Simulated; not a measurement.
# YIn: stress in a strained cell

Aim: deform YIn (equal xx and yy strain of +1 %) and compute stress, forces and field gradients with LAPW, PAW and all-electron datasets made for the crystal.

Computed with an electronic-structure code (DFT PBEsol, scalar-relativistic, unless a step's input says otherwise).

### Step 1. The starting structure

The structure is cubic, space group Pm-3m (No. 221). Conventional cell: a = 3.810 Å, b = 3.810 Å, c = 3.810 Å, α = 90.00°, β = 90.00°, γ = 90.00°. Around Y (site symmetry m-3m) lie 8 In at 3.30 Å. In (site symmetry m-3m) has 8 Y at 3.30 Å as nearest neighbours.

Structure file:

```xyz
2
Lattice="3.8100 0.0000 0.0000 0.0000 3.8100 0.0000 0.0000 0.0000 3.8100" Properties=species:S:1:pos:R:3 pbc="T T T"
Y     1.9050    1.9050    1.9050
In    0.0000    0.0000    0.0000
```

Atoms are numbered in the order of the input: Y1, In2.

### Step 2. After the deformation

Space group Pm-3m before, P4/mmm after.

### Step 3. All-electron LAPW

input.yaml reads:

```yaml
crystal:
  lattice:
    - [3.8481, 0.0, 0.0]
    - [0.0, 3.8481, 0.0]
    - [0.0, 0.0, 3.81]
  atoms:
    - { symbol: "Y", position: [0.5, 0.5, 0.5] }
    - { symbol: In, position: [0.0, 0.0, 0.0] }
kpoints:
  mp_grid: { grid: [10, 10, 10] }
  band_path:
    path:
      - [0.0, 0.0, 0.0]
      - [0.0, 0.5, 0.0]
      - [0.5, 0.5, 0.0]
      - [0.0, 0.0, 0.0]
      - [0.0, 0.0, 0.5]
      - [0.0, 0.5, 0.5]
      - [0.5, 0.5, 0.5]
      - [0.0, 0.0, 0.5]
      - [0.0, 0.5, 0.0]
    npoints: 5
scf:
  occupations: { method: fermi_dirac, width: 0.03 }
hamiltonian:
  xc: pbesol
  pseudopotentials: { kind: all_electron, lapw: { basis_error: 0.0005 } }
output:
  forces: true
  stress: true
  eigenvalues: true
```

Launch:

```bash
$ dft run input.yaml --threads 1 --pin off --max-ram 3072MiB --backend cpu --events-out ev --progress --plain --runs-dir out
```

The log of the run, cut to the lines that bear on the results:

```text
LAPW: plane waves up to 6.728 Å⁻¹, error target 5.0e-4 eV per atom; small_component_spin mean_spin; Y in spheres of 1.620 Å, 27 of its electrons in bands, Dirac shells []; In in spheres of 1.702 Å, 21 of its electrons in bands, Dirac shells []
[...]
Pseudopotentials: kind: all_electron
Pseudopotential: Y, LAPW, valence charge 27, Koelling and Harmon's equation, gaussian nucleus
Pseudopotential: In, LAPW, valence charge 21, Koelling and Harmon's equation, gaussian nucleus
Functional definition: PBEsol
[...]
Crystal: 2 atoms, lattice volume = 56.418 Å³
Basis set: ecut = 172.44516517671596 eV, 257 PW (Γ), exchange–correlation at level 2
Bands: 29, of which v1, the nominal top of the filled ones, is band 24 counted from 1 (23 counted from 0)
Symmetry: 16 space group operations
Space group: P4/mmm (ITA 123), of the structure as read, at distance tolerance 3.8e-5 Å
k-points: 126 of 1000
[...]
SCF iter   1: F=—  HF=-252040.428871 eV  |F-HF|=—  |Δ(HF+E_count)|=         —  Δρ=9.37e-3  dr2=8.14e-2  ethr=1.69e-4  ⟨swp⟩=3.0  Hψ=22757  notcnv=0
[...]
the basis was enlarged: its passes take 93.8 KiB over the memory plan, 1 of 1 planned eigensolver slots
[...]
SCF iter  10: F=-252040.320158 eV  HF=-252040.320158 eV  |F-HF|=5.82e-9  |Δ(HF+E_count)|=   1.48e-8  Δρ=4.78e-6  dr2=2.10e-8  ethr=2.93e-10  ⟨swp⟩=2.0  Hψ=11248  notcnv=0
[...]
NSCF: frozen V_eff on 41 k-points
SCF converged after 10 iterations
Free energy (F): -252040.320158 eV
[...]
E sigma→0 (E₀):  -252040.318616 eV
Entropy (-TS):   -0.003086 eV (-1.543 meV/atom)
Fermi energy:    12.716509 eV
[...]
--- Forces (eV/Å), atoms counted from 1 ---
  atom   1  Y     -0.00000000     0.00000000     0.00000000
  atom   2  In     0.00000000     0.00000000     0.00000000
[...]
--- Stress (GPa, compression-positive) ---
       -5.409213       0.000000       0.000000
        0.000000      -5.409213       0.000000
        0.000000       0.000000      -5.222897
  P = ⅓ Tr σ = -5.3471 GPa (-53.471 kbar)
--- Band table (eV; the first three rows and the last of 126) ---
[...]
```

Wall time 45 s (1 thread of Arm Neoverse V1, shared host); peak memory 0.52 GiB.

Result: pressure -5.35 GPa; no gap.

### Step 4. Frozen-core PAW

input.yaml reads:

```yaml
crystal:
  lattice:
    - [3.8481, 0.0, 0.0]
    - [0.0, 3.8481, 0.0]
    - [0.0, 0.0, 3.81]
  atoms:
    - { symbol: "Y", position: [0.5, 0.5, 0.5] }
    - { symbol: In, position: [0.0, 0.0, 0.0] }
kpoints:
  mp_grid: { grid: [10, 10, 10] }
scf:
  occupations: { method: fermi_dirac, width: 0.03 }
hamiltonian:
  xc: pbesol
  pseudopotentials: { kind: paw }
output:
  forces: true
  stress: true
  eigenvalues: true
  efg: { contact_densities: true }
```

Launch:

```bash
$ dft run input.yaml --threads 1 --pin off --max-ram 3072MiB --backend cpu --events-out ev --progress --plain --runs-dir out
```

The log of the run, cut to the lines that bear on the results:

```text
Y, In: output.efg is read without spin–orbit coupling, which moves field gradients at and beside such atoms by some per cent and up to a factor of two; PAW files take it under magnetization.noncollinear and magnetization.spin_orbit
[...]
Pseudopotentials: kind: paw
Pseudopotential: Y, paw, valence charge 11, recommended cutoff 420 eV (normal)
Pseudopotential: In, paw, valence charge 13, recommended cutoff 420 eV (normal)
Functional definition: PBEsol
[...]
Crystal: 2 atoms, lattice volume = 56.418 Å³
Basis set: ecut = 420 eV, 1117 PW (Γ), exchange–correlation on 54×54×54 points (8 copies of the dense FFT grid, shifted against one another)
Bands: 16, of which v1, the nominal top of the filled ones, is band 12 counted from 1 (11 counted from 0)
Symmetry: 16 space group operations
Space group: P4/mmm (ITA 123), of the structure as read, at distance tolerance 3.8e-5 Å
k-points: 126 of 1000
[...]
  atom   1  Y      0.00000000    -0.00000000     0.00000000
  atom   2  In    -0.00000000    -0.00000000     0.00000000
[...]
--- Stress (GPa, compression-positive) ---
       -5.414286       0.000000       0.000000
        0.000000      -5.414286       0.000000
        0.000000       0.000000      -5.228077
  P = ⅓ Tr σ = -5.3522 GPa (-53.522 kbar)
--- PAW observables at the nuclei: V_zz in 10²¹ V/m², potentials from the cell's mean, atoms counted from 1 ---
  atom   1  Y  V_zz =    -0.073738   η = 0.0000   by run symmetry: allowed
            electrostatic potential = -5715.728685 V   contact ρ = 443150.205118 e/Å³
  atom   2  In V_zz =    +0.171473   η = 0.0000   by run symmetry: allowed
            electrostatic potential = -7939.557055 V   contact ρ = 1131388.669653 e/Å³
--- Band table (eV; the first three rows and the last of 126) ---
  k-point 0: bands = ["-32.7560", "-12.6971", "-12.6971", "-12.6853", "-4.0203", "-4.0159", "-3.9504", "-3.9479", "-3.9479", "2.5016", "10.0229", "10.0288", "13.0131", "13.0131", "13.1938", "13.4995"]
[...]
```

It took 8.8 s on 1 thread of Arm Neoverse V1, shared host; peak memory 0.44 GiB.

Result: pressure -5.35 GPa; no gap; Vzz Y1 -0.07 (η = 0.00), In2 0.17 (η = 0.00) (10²¹ V/m²).

### Step 5. Datasets made for this crystal

input.yaml: that of step 4 with these lines changed.

```diff
@@ -14,3 +14,3 @@
   xc: pbesol
-  pseudopotentials: { kind: paw }
+  pseudopotentials: { kind: all_electron, datasets: crystal }
 output:
```

Launch:

```bash
$ dft run input.yaml --threads 1 --pin off --max-ram 3072MiB --backend cpu --events-out ev --progress --plain --runs-dir out
```

The log of the run, cut to the lines that bear on the results:

```text
[...]
Y, In: output.efg is read without spin–orbit coupling, which moves field gradients at and beside such atoms by some per cent and up to a factor of two; PAW files take it under magnetization.noncollinear and magnetization.spin_orbit
[...]
Pseudopotentials: kind: all_electron
Pseudopotential: Y, paw, valence charge 11, recommended cutoff 240 eV (normal), Koelling and Harmon's equation, gaussian nucleus
Pseudopotential: In, paw, valence charge 13, recommended cutoff 240 eV (normal), Koelling and Harmon's equation, gaussian nucleus
Functional definition: PBEsol
[...]
Crystal: 2 atoms, lattice volume = 56.418 Å³
Basis set: ecut = 240 eV, 461 PW (Γ), exchange–correlation on 40×40×40 points (8 copies of the dense FFT grid, shifted against one another)
Bands: 16, of which v1, the nominal top of the filled ones, is band 12 counted from 1 (11 counted from 0)
[...]
--- Forces (eV/Å), atoms counted from 1 ---
  atom   1  Y      0.00000000     0.00000000     0.00000000
  atom   2  In     0.00000000     0.00000000     0.00000000
[...]
--- Stress (GPa, compression-positive) ---
       -5.409129       0.000000       0.000000
        0.000000      -5.409129       0.000000
        0.000000       0.000000      -5.223007
  P = ⅓ Tr σ = -5.3471 GPa (-53.471 kbar)
--- PAW observables at the nuclei: V_zz in 10²¹ V/m², potentials from the cell's mean, atoms counted from 1 ---
  atom   1  Y  V_zz =    -0.074434   η = 0.0000   by run symmetry: allowed
            electrostatic potential = -5713.838616 V   contact ρ = 443215.041580 e/Å³
  atom   2  In V_zz =    +0.171747   η = 0.0000   by run symmetry: allowed
            electrostatic potential = -7937.678662 V   contact ρ = 1131318.703996 e/Å³
--- Band table (eV; the first three rows and the last of 126) ---
  k-point 0: bands = ["-30.3794", "-10.3192", "-10.3192", "-10.3074", "-1.6377", "-1.6333", "-1.5671", "-1.5646", "-1.5646", "4.8781", "12.3999", "12.4058", "15.3902", "15.3902"]
[...]
```

Run time: 14 s. Hardware: 1 thread of Arm Neoverse V1, shared host; peak memory 0.52 GiB.

This run gives: pressure -5.35 GPa; no gap; Vzz Y1 -0.07 (η = 0.00), In2 0.17 (η = 0.00) (10²¹ V/m²).

### Step 6. Stress and forces compared

Stress (GPa, compression positive):

| method | xx | yy | zz | yz | xz | xy |
| --- | --- | --- | --- | --- | --- | --- |
| LAPW | -5.41 | -5.41 | -5.22 | 0.00 | 0.00 | 0.00 |
| PAW | -5.41 | -5.41 | -5.23 | 0.00 | 0.00 | 0.00 |
| crystal datasets | -5.41 | -5.41 | -5.22 | 0.00 | 0.00 | 0.00 |

| method | pressure (GPa) | Vzz Y1 (10²¹ V/m²) | Vzz In2 (10²¹ V/m²) | SCF cycles, all passes |
| --- | --- | --- | --- | --- |
| LAPW | -5.35 | – | – | 10 |
| PAW | -5.35 | -0.07 | 0.17 | 6 |
| crystal datasets | -5.35 | -0.07 | 0.17 | 8 |

### Step 7. Results

| quantity | value |
| --- | --- |
| pressure | LAPW -5.35, PAW -5.35, crystal datasets -5.35 GPa |
| largest shear or deviatoric stress (LAPW) | 0.12 GPa |

What this shows: The largest part of the stress beyond the pressure is 0.12 GPa in size, in the zz component; the atoms are carried along and not relaxed. No run of the undeformed cell stands beside it, so the pressure holds what the given cell had before the change. PAW: stress within 0.01 GPa of LAPW. Crystal datasets: stress within 0.01 GPa of LAPW.
